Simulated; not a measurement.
**CH₆Sn: one molecule under many settings**

Aim: run CH₆Sn under a spread of inputs, and see what each costs and gives.

Program: an electronic-structure code, Gaussian basis. Level of theory: the settings change from run to run. These are calculated values, not measurements.

**1. The molecule**

The geometry comes from an earlier relaxation with PBE0-D4 in a triple-zeta def2 set; it is a stationary point, not always the lowest conformer. Sn takes a core potential in def2 sets; no spin-orbit term is included.

8 atoms, charge 0, spin multiplicity 1.

Atoms are counted from 1 here; the program's logs count them from 0.

Bond lengths: C1–Sn2 2.140 Å, C1–H3 1.090 Å, C1–H4 1.090 Å, C1–H5 1.090 Å, Sn2–H6 1.709 Å, Sn2–H7 1.709 Å, Sn2–H8 1.709 Å. Angles: Sn2–C1–H3 110.0°, Sn2–C1–H4 110.0°, Sn2–C1–H5 110.0°, H3–C1–H4 109.0°, H3–C1–H5 109.0°, H4–C1–H5 109.0°, C1–Sn2–H6 110.1°, C1–Sn2–H7 110.1°, C1–Sn2–H8 110.1°, H6–Sn2–H7 108.8°, H6–Sn2–H8 108.8°, H7–Sn2–H8 108.8°.

**2. PBE-QIDH/ANO-RCC-VTZP**

The input, in.yaml:

```yaml
crystal:
  periodic: [false, false, false]
  atoms:
    - {symbol: C, position_ang: [1.094459, 0.367391, -0.110629]}
    - {symbol: Sn, position_ang: [-0.919357, -0.329068, 0.082127]}
    - {symbol: H, position_ang: [1.300518, 0.627717, -1.148804]}
    - {symbol: H, position_ang: [1.789320, -0.411191, 0.204039]}
    - {symbol: H, position_ang: [1.244608, 1.249150, 0.512261]}
    - {symbol: H, position_ang: [-2.012033, 0.886774, -0.417452]}
    - {symbol: H, position_ang: [-1.156729, -1.716411, -0.887787]}
    - {symbol: H, position_ang: [-1.248687, -0.731462, 1.710444]}
basis:
  gaussian: {orbitals: ANO-RCC-VTZP}
hamiltonian: {xc: {name: PBE-QIDH}}
```

Launch:

```console
> dft run in.yaml --threads 2 --pin off --events-out ev --progress --plain --max-ram 32768MiB --backend cpu
```

The program printed:

```text
Functional definition: PBE-QIDH
  name "PBE-QIDH"
  cite "Brémond, Sancho-García, Pérez-Jiménez & Adamo, J. Chem. Phys. 141, 031101 (2014) doi:10.1063/1.4890314"
  cite "Perdew, Burke & Ernzerhof, Phys. Rev. Lett. 77, 3865 (1996) doi:10.1103/PhysRevLett.77.3865"
  parameter a = 3^(-1/3)
  parameter c = 1/3
  exchange = (1 - a)*pbe_x + a*exact_x
  correlation = (1 - c)*pbe_c + c*(mp2_os + mp2_ss)
1180 factors; integrals over basis functions are off by at most 1.1e-3 eV
mean field evaluation 1: about -169170.3625 eV, gradient 3.3e1 eV
mean field evaluation 2: about -169170.4299 eV, gradient 3.3e1 eV
mean field evaluation 4: about -169172.9315 eV, gradient 2.4e0 eV
mean field evaluation 8: about -169172.9460 eV, gradient 8.7e-2 eV
mean field evaluation 16: about -169172.9460 eV, gradient 9.0e-6 eV
mean field -169172.94599195 eV, -6216.9910956630 hartree, gradient 9.0e-6 eV, S^2 0.000000; 0 other end points of the search recorded, 0 dependent functions left out
19 core orbitals not correlated: weight in the atoms' cores, before any rotation towards them, 1.000 or more for the frozen orbitals, at most 0.000 for the correlated occupied ones
reference -169172.94601552 eV, -6216.9910965290 hartree; 12, 12 occupied and 151, 151 virtual orbitals, 1180 factors
second order -22.12406240 eV of doubles, -0.00000000 eV of singles
Total energy: -169180.32070299 eV, -6217.2621112946 hartree
Relativity: scalar
```

Wall time 14 s (2 threads, shared host); peak memory 0.49 GiB.

**3. HSE06/STO-3G**

Options: a grid of angular degree 11, D3(BJ) with three-body dispersion.

in.yaml, as its differences from that of step 2:

```diff
@@ -12,3 +12,4 @@
 basis:
-  gaussian: {orbitals: ANO-RCC-VTZP}
-hamiltonian: {xc: {name: PBE-QIDH}}
+  gaussian: {orbitals: STO-3G, final_grid: {core_spheres: 5, valence_spheres: 4, degree: 11}}
+hamiltonian: {xc: {name: HSE06}, dispersion: d3bjatm}
+output: {forces: true}
```

Same command.

The program printed (excerpt; [...] marks lines left out):

```text
Functional definition: HSE06
  name "HSE06"
  cite "Heyd, Scuseria & Ernzerhof, J. Chem. Phys. 118, 8207 (2003) doi:10.1063/1.1564060"
  cite "Krukau, Vydrov, Izmaylov & Scuseria, J. Chem. Phys. 125, 224106 (2006) doi:10.1063/1.2404663"
  cite "Heyd & Scuseria, J. Chem. Phys. 120, 7274 (2004) doi:10.1063/1.1668634"
  cite "Ernzerhof & Perdew, J. Chem. Phys. 109, 3313 (1998) doi:10.1063/1.476928"
  cite "Perdew, Burke & Ernzerhof, Phys. Rev. Lett. 77, 3865 (1996) doi:10.1103/PhysRevLett.77.3865"
  parent pbe
[...]
  # The whole range is PBE's own exchange, as in plane waves. The composition of these papers is wPBEh.
[...]
512 factors; integrals over basis functions are off by at most 4.8e-5 eV
60 factors; integrals over basis functions are off by at most 2.3e-7 eV
[...]
mean field -163438.73784685 eV, -6006.2628331162 hartree, gradient 3.6e-5 eV, S^2 0.000000; 0 other end points of the search recorded, 0 dependent functions left out
[...]
reference -163438.73790618 eV, -6006.2628352968 hartree; 31, 31 occupied and 7, 7 virtual orbitals, 512 factors
Total energy: -163438.81995824 eV, -6006.2658506541 hartree
Atom 0 at     1.094459     0.367391    -0.110629 Å, force    -1.280914    -0.519648     0.149901 eV/Å
Atom 1 at    -0.919357    -0.329068     0.082127 Å, force    -0.543527    -0.154077     0.038704 eV/Å
Atom 2 at     1.300518     0.627717    -1.148804 Å, force     0.175621     0.119180    -0.024002 eV/Å
Atom 3 at     1.789320    -0.411191     0.204039 Å, force     0.288538     0.027276     0.000115 eV/Å
Atom 4 at     1.244608     1.249150     0.512261 Å, force     0.179146     0.113000    -0.049186 eV/Å
Atom 5 at    -2.012033     0.886774    -0.417452 Å, force     0.742492    -0.773540     0.319743 eV/Å
Atom 6 at    -1.156729    -1.716411    -0.887787 Å, force     0.189783     0.910595     0.616965 eV/Å
Atom 7 at    -1.248687    -0.731462     1.710444 Å, force     0.248860     0.277213    -1.052240 eV/Å
Dipole moment:     0.015445     0.005181    -0.001430 e Å
```

Run time: 1.1 s. Hardware: 2 threads, shared host.

Largest force 1.390 eV/Å, dipole 0.08 D.

**4. r2SCAN50/def2-TZVPP**

This run has multiplicity 3, atoms shaken by 0.15 Å, density fitting with def2-universal-jkfit, high accuracy.

The input, in.yaml:

```yaml
crystal:
  periodic: [false, false, false]
  atoms:
    - {symbol: C, position_ang: [1.245451, 0.327959, 0.074302]}
    - {symbol: Sn, position_ang: [-0.805115, -0.188631, 0.155034]}
    - {symbol: H, position_ang: [1.139051, 0.431340, -1.123389]}
    - {symbol: H, position_ang: [1.461269, -0.590320, 0.110908]}
    - {symbol: H, position_ang: [1.315285, 1.362709, 0.592262]}
    - {symbol: H, position_ang: [-2.175592, 0.797532, -0.620608]}
    - {symbol: H, position_ang: [-1.420908, -1.586467, -1.162206]}
    - {symbol: H, position_ang: [-1.485636, -0.489777, 2.053792]}
basis:
  gaussian: {orbitals: def2-TZVPP, fitting: {mean_field: def2-universal-jkfit}}
magnetization: {spin_polarized: true, initial_magnetization: 2}
hamiltonian: {xc: {name: r2SCAN50}}
accuracy: high
```

The command is unchanged.

The program printed (excerpt; [...] marks lines left out):

```text
Functional definition: r2SCAN50
  name "r2SCAN50"
  cite "Bursch, Neugebauer, Ehlert & Grimme, J. Chem. Phys. 156, 134105 (2022) doi:10.1063/5.0086040"
  cite "Furness, Kaplan, Ning, Perdew & Sun, J. Phys. Chem. Lett. 11, 8208 (2020) doi:10.1021/acs.jpclett.0c02405"
  cite "Furness, Kaplan, Ning, Perdew & Sun, J. Phys. Chem. Lett. 11, 9248 (2020) doi:10.1021/acs.jpclett.0c03077"
  parent r2scan
[...]
401 factors; integrals over basis functions are off by at most 1.3e0 eV
[...]
mean field -6958.50329601 eV, -255.7202794855 hartree, gradient 4.5e-8 eV, S^2 2.019397; 2 other end points of the search recorded, 0 dependent functions left out
reference -6958.50329890 eV, -255.7202795918 hartree; 18, 16 occupied and 147, 149 virtual orbitals, 401 factors
Total energy: -6958.50329890 eV, -255.7202795918 hartree
```

It took 21 s on 2 threads, shared host; peak memory 0.46 GiB.

⟨S²⟩ 2.019.

**5. LC-wPBE/def2-TZVPP**

Options: density fitting with def2-universal-jkfit, the search for lower states set to off.

The input, in.yaml:

```yaml
crystal:
  periodic: [false, false, false]
  atoms:
    - {symbol: C, position_ang: [1.094459, 0.367391, -0.110629]}
    - {symbol: Sn, position_ang: [-0.919357, -0.329068, 0.082127]}
    - {symbol: H, position_ang: [1.300518, 0.627717, -1.148804]}
    - {symbol: H, position_ang: [1.789320, -0.411191, 0.204039]}
    - {symbol: H, position_ang: [1.244608, 1.249150, 0.512261]}
    - {symbol: H, position_ang: [-2.012033, 0.886774, -0.417452]}
    - {symbol: H, position_ang: [-1.156729, -1.716411, -0.887787]}
    - {symbol: H, position_ang: [-1.248687, -0.731462, 1.710444]}
basis:
  gaussian: {orbitals: def2-TZVPP, fitting: {mean_field: def2-universal-jkfit}}
hamiltonian: {xc: {name: LC-wPBE}}
scf: {lower_state_search: off}
output: {forces: true}
```

The command is unchanged.

The program printed (excerpt; [...] marks lines left out):

```text
Functional definition: LC-wPBE
  name "LC-wPBE"
  cite "Vydrov & Scuseria, J. Chem. Phys. 125, 234109 (2006) doi:10.1063/1.2409292"
  cite "Heyd & Scuseria, J. Chem. Phys. 120, 7274 (2004) doi:10.1063/1.1668634"
  cite "Ernzerhof & Perdew, J. Chem. Phys. 109, 3313 (1998) doi:10.1063/1.476928"
  cite "Perdew, Burke & Ernzerhof, Phys. Rev. Lett. 77, 3865 (1996) doi:10.1103/PhysRevLett.77.3865"
  parent pbe
[...]
401 factors; integrals over basis functions are off by at most 1.1e0 eV
401 factors; integrals over basis functions are off by at most 1.2e-4 eV
[...]
mean field -6966.72831022 eV, -256.0225431824 hartree, gradient 4.7e-6 eV, S^2 0.000000; 0 other end points of the search recorded, 0 dependent functions left out
[...]
reference -6966.72831022 eV, -256.0225431826 hartree; 17, 17 occupied and 148, 148 virtual orbitals, 401 factors
Total energy: -6966.72831022 eV, -256.0225431826 hartree
Atom 0 at     1.094459     0.367391    -0.110629 Å, force    -0.270374    -0.093531     0.025855 eV/Å
Atom 1 at    -0.919357    -0.329068     0.082127 Å, force     0.099042     0.034257    -0.009492 eV/Å
Atom 2 at     1.300518     0.627717    -1.148804 Å, force     0.002364    -0.013605     0.076569 eV/Å
Atom 3 at     1.789320    -0.411191     0.204039 Å, force    -0.034616     0.064950    -0.025289 eV/Å
Atom 4 at     1.244608     1.249150     0.512261 Å, force     0.006470    -0.060225    -0.048797 eV/Å
Atom 5 at    -2.012033     0.886774    -0.417452 Å, force     0.125906    -0.134258     0.055461 eV/Å
Atom 6 at    -1.156729    -1.716411    -0.887787 Å, force     0.030442     0.156230     0.107755 eV/Å
Atom 7 at    -1.248687    -0.731462     1.710444 Å, force     0.040766     0.046182    -0.182061 eV/Å
Dipole moment:     0.140242     0.048506    -0.013424 e Å
Checks for a lower state left out: stability, starts, cluster_reference, orbital_swaps, neighbouring_geometries, increment
```

Run time: 1.9 s. Hardware: 2 threads, shared host.

Largest force 0.287 eV/Å, dipole 0.72 D.

**6. wB97/def2-TZVPD**

Set apart from the defaults: multiplicity 3, high accuracy.

in.yaml, as its differences from that of step 5:

```diff
@@ -12,5 +12,6 @@
 basis:
-  gaussian: {orbitals: def2-TZVPP, fitting: {mean_field: def2-universal-jkfit}}
-hamiltonian: {xc: {name: LC-wPBE}}
-scf: {lower_state_search: off}
+  gaussian: {orbitals: def2-TZVPD}
+magnetization: {spin_polarized: true, initial_magnetization: 2}
+hamiltonian: {xc: {name: wB97}}
+accuracy: high
 output: {forces: true}
```

Launched as before.

The program printed (excerpt; [...] marks lines left out):

```text
Functional definition: wB97
  name "wB97"
  cite "Chai & Head-Gordon, J. Chem. Phys. 128, 084106 (2008) doi:10.1063/1.2834918"
  cite "Becke, J. Chem. Phys. 107, 8554 (1997) doi:10.1063/1.475007"
[...]
  # The coefficients of nought are those of the uniform gas.
[...]
      + integral(e_c_pw_opposite_spin*poly(b97_u_opposite, 1, cos1, cos2, cos3, cos4))
2725 factors; integrals over basis functions are off by at most 3.1e-9 eV
760 factors; integrals over basis functions are off by at most 1.8e-9 eV
[...]
mean field -6959.90518451 eV, -255.7717979377 hartree, gradient 1.0e-7 eV, S^2 2.005207; 4 other end points of the search recorded, 0 dependent functions left out
[...]
reference -6959.90518475 eV, -255.7717979463 hartree; 18, 16 occupied and 129, 131 virtual orbitals, 2725 factors
Total energy: -6959.90518475 eV, -255.7717979463 hartree
Atom 0 at     1.094459     0.367391    -0.110629 Å, force     7.409108     2.562274    -0.709209 eV/Å
Atom 1 at    -0.919357    -0.329068     0.082127 Å, force    -5.512155    -1.906224     0.527584 eV/Å
Atom 2 at     1.300518     0.627717    -1.148804 Å, force    -0.798470    -0.156713    -0.568024 eV/Å
Atom 3 at     1.789320    -0.411191     0.204039 Å, force    -0.489204    -0.813831     0.288209 eV/Å
Atom 4 at     1.244608     1.249150     0.512261 Å, force    -0.833962     0.236800     0.482932 eV/Å
Atom 5 at    -2.012033     0.886774    -0.417452 Å, force     0.071767     0.033935    -0.010202 eV/Å
Atom 6 at    -1.156729    -1.716411    -0.887787 Å, force     0.076697     0.019191    -0.013053 eV/Å
Atom 7 at    -1.248687    -0.731462     1.710444 Å, force     0.076218     0.024568     0.001762 eV/Å
Dipole moment:     0.419008     0.144889    -0.040105 e Å
```

Run time: 40 s. Hardware: 2 threads, shared host; peak memory 1.2 GiB.

Largest force 7.872 eV/Å, dipole 2.14 D, ⟨S²⟩ 2.005.

(Continued in part 2 of 2.)
